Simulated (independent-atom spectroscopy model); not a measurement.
# Characterising Cd on paper

Ahead of a measurement on Cd, estimate its X-ray refractive index, its photoelectron survey and its attenuation of X-rays.

The numbers are computed with independent-atom spectroscopy model (version 2): independent atoms, textbook formulas over atomic cross sections; no chemical shifts or fine structure; level and line energies, yields and scattering factors come from tables.

**1. The sample**

- formula: Cd
- density: 8.648 g/cm³ (from a deposited cell)
- molar mass: 112.41 g/mol
- atoms per volume: 46.3 per nm³

**2. Optical constants in the X-ray range**

Model: refractive index n = 1 - delta + i beta from Henke atomic scattering factors, independent atoms (rough under about 100 eV); 1/e length of the intensity, critical angle sqrt(2 delta) where beta is under 0.3 delta.

Given to the script:

```json
{
  "elements": ["Cd"],
  "counts": [1],
  "density": 8.648,
  "photon_energy": [223.0, 392.4, 1740.0, 2984.3, 5414.7, 6403.8, 6930.3, 7330.0, 9270.0, 12500.0]
}
```

Units: density in g/cm³, photon_energy in eV.

The script writes no log. Its result record:

```text
{
  "status": "converged",
  "delta": [0.010057, 0.0020592, 0.0004479, 0.00014465, 5.1087e-05, 3.7246e-05, 3.1934e-05, 2.8595e-05, 1.7883e-05, 9.7635e-06],
  "beta": [0.0024198, 0.00095692, 0.00010289, 1.483e-05, 9.9497e-06, 5.4089e-06, 4.0485e-06, 3.2935e-06, 1.3794e-06, 4.5125e-07],
  "attenuation_length [um]": [0.18284, 0.26276, 0.55108, 2.2294, 1.8314, 2.8485, 3.5165, 4.0869, 7.716, 17.491],
  "critical_angle [deg]": [8.1261, "-", 1.7149, 0.97455, 0.57915, 0.49451, 0.45789, 0.43329, 0.34266, 0.25319],
  "electron_density [1/A^3]": 2.2238
}
```

The same by photon energy:

```
energy (eV)   λ (nm)         δ         β    β/δ  1/e length (μm)
     223.00    5.560    0.0101   0.00242   0.24            0.183
     392.40    3.160   0.00206  9.57e-04   0.46            0.263
     1740.0   0.7126  4.48e-04  1.03e-04   0.23            0.551
     2984.3   0.4155  1.45e-04  1.48e-05   0.10             2.23
     5414.7   0.2290  5.11e-05  9.95e-06   0.19             1.83
     6403.8   0.1936  3.72e-05  5.41e-06   0.15             2.85
     6930.3   0.1789  3.19e-05  4.05e-06   0.13             3.52
     7330.0   0.1691  2.86e-05  3.29e-06   0.12             4.09
     9270.0   0.1337  1.79e-05  1.38e-06  0.077             7.72
      12500  0.09919  9.76e-06  4.51e-07  0.046             17.5
```

**3. XPS survey**

Model: photoelectron survey: area = atoms x Dirac-Hartree-Slater cross section x dipole angular factor (unpolarised) x TPP-2M path with the stated gap; tabulated elemental binding energies, no chemical shifts, flat transmission; full shells over 14 eV, above 150 eV kinetic energy and 1 percent.

Given to the script:

```json
{
  "elements": ["Cd"],
  "counts": [1],
  "density": 8.648,
  "photon_energy": 9251.7,
  "source_analyser_angle": 45,
  "valence_electrons": 12,
  "tpp_gap_parameter": 0.0
}
```

Units: density in g/cm³, photon_energy in eV, source_analyser_angle in degrees, tpp_gap_parameter in eV.

The script writes no log. Its result record:

```text
{
  "status": "converged",
  "peak_element": ["Cd", "Cd", "Cd", "Cd", "Cd", "Cd", "Cd", "Cd", "Cd", "Cd"],
  "peak_orbital": ["4p", "4s", "3d5/2", "3d3/2", "3p3/2", "3p1/2", "3s", "2p3/2", "2p1/2", "2s"],
  "peak_binding [eV]": [63.9, 109.8, 405.2, 411.9, 618.4, 652.6, 772.0, 3538.0, 3727.0, 4018.0],
  "peak_area [% of strongest]": [6.314, 3.6656, 5.0292, 3.6247, 22.423, 12.992, 17.557, 100.0, 57.07, 60.061]
}
```

With kinetic energies (work function left out):

```
    peak  binding (eV)  kinetic (eV)  area (%)
   Cd 4p          63.9        9187.8      6.31
   Cd 4s         109.8        9141.9      3.67
Cd 3d5/2         405.2        8846.5      5.03
Cd 3d3/2         411.9        8839.8      3.62
Cd 3p3/2         618.4        8633.3      22.4
Cd 3p1/2         652.6        8599.1      13.0
   Cd 3s         772.0        8479.7      17.6
Cd 2p3/2        3538.0        5713.7       100
Cd 2p1/2        3727.0        5524.7      57.1
   Cd 2s        4018.0        5233.7      60.1
```

Spectrum (XPS), without widths or background.

```
   Cd 4p 63.90      6.31 ##
   Cd 4s 109.8      3.67 #
Cd 3d5/2 405.2      5.03 ##
Cd 3d3/2 411.9      3.62 #
Cd 3p3/2 618.4      22.4 #######
Cd 3p1/2 652.6      13.0 ####
   Cd 3s 772.0      17.6 ######
 Cd 2p3/2 3538       100 ################################
 Cd 2p1/2 3727      57.1 ##################
    Cd 2s 4018      60.1 ###################
```
(% of the strongest)

**4. How far X-rays get**

Model: mass attenuation by the mixture rule over the Elam, Ravel and Sieber tables (photoabsorption, coherent and incoherent scattering); narrow-beam half-value layer.

Given to the script:

```json
{
  "elements": ["Cd"],
  "counts": [1],
  "density": 8.648,
  "photon_energy": [3.28, 3.33, 8.048, 10, 30, 80, 100, 150, 300, 322.0]
}
```

Units: density in g/cm³, photon_energy in keV.

The script writes no log. Its result record:

```text
{
  "status": "converged",
  "mass_attenuation [cm^2/g]": [432.46, 416.32, 221.81, 124.4, 37.654, 2.7514, 1.5238, 0.55934, 0.15708, 0.14347],
  "half_value_layer [mm]": [0.0018534, 0.0019252, 0.0036136, 0.0064428, 0.021286, 0.29131, 0.52598, 1.433, 5.1026, 5.5867],
  "photo_share [%]": [98.637, 98.595, 98.562, 97.885, 97.97, 90.78, 86.409, 72.814, 35.739, 32.179],
  "coherent_share [%]": [1.3571, 1.3997, 1.4146, 2.0653, 1.7558, 5.0276, 6.1451, 8.1261, 7.9188, 7.5711],
  "incoherent_share [%]": [0.0054922, 0.0057935, 0.023899, 0.049954, 0.27374, 4.1922, 7.4462, 19.06, 56.342, 60.25]
}
```

With the share that passes 1 mm:

```csv
energy (keV),μ/ρ (cm²/g),μ (1/cm),half-value layer (mm),through 1 mm
3.280,432,3740,0.00185,< 1e-13
3.330,416,3600,0.00193,< 1e-13
8.048,222,1920,0.00361,< 1e-13
10.00,124,1080,0.00644,< 1e-13
30.00,37.7,326,0.0213,< 1e-13
80.00,2.75,23.8,0.291,0.093
100.0,1.52,13.2,0.526,0.27
150.0,0.559,4.84,1.43,0.62
300.0,0.157,1.36,5.10,0.87
322.0,0.143,1.24,5.59,0.88
```

**5. What came out**

| quantity | value |
| --- | --- |
| δ, β at 12500 eV | 9.76e-06, 4.51e-07 |
| 1/e length at 12500 eV | 17.5 μm |
| critical angle there | 0.253° |
| strongest photoelectron peak | Cd 2p3/2, 3538 eV |
| half-value layer at 3.280 and 322.0 keV | 0.00185 and 5.59 mm |

The 1/e length at 12500 eV is 96 times that at 223.0 eV. The strongest feature is Cd 2p3/2 at 3538 eV. At this photon energy non-dipole terms, left out here, change the areas. Compton scattering overtakes photoabsorption between 150.0 and 300.0 keV. Independent atoms give no chemical shifts, near-edge structure or detector effects.
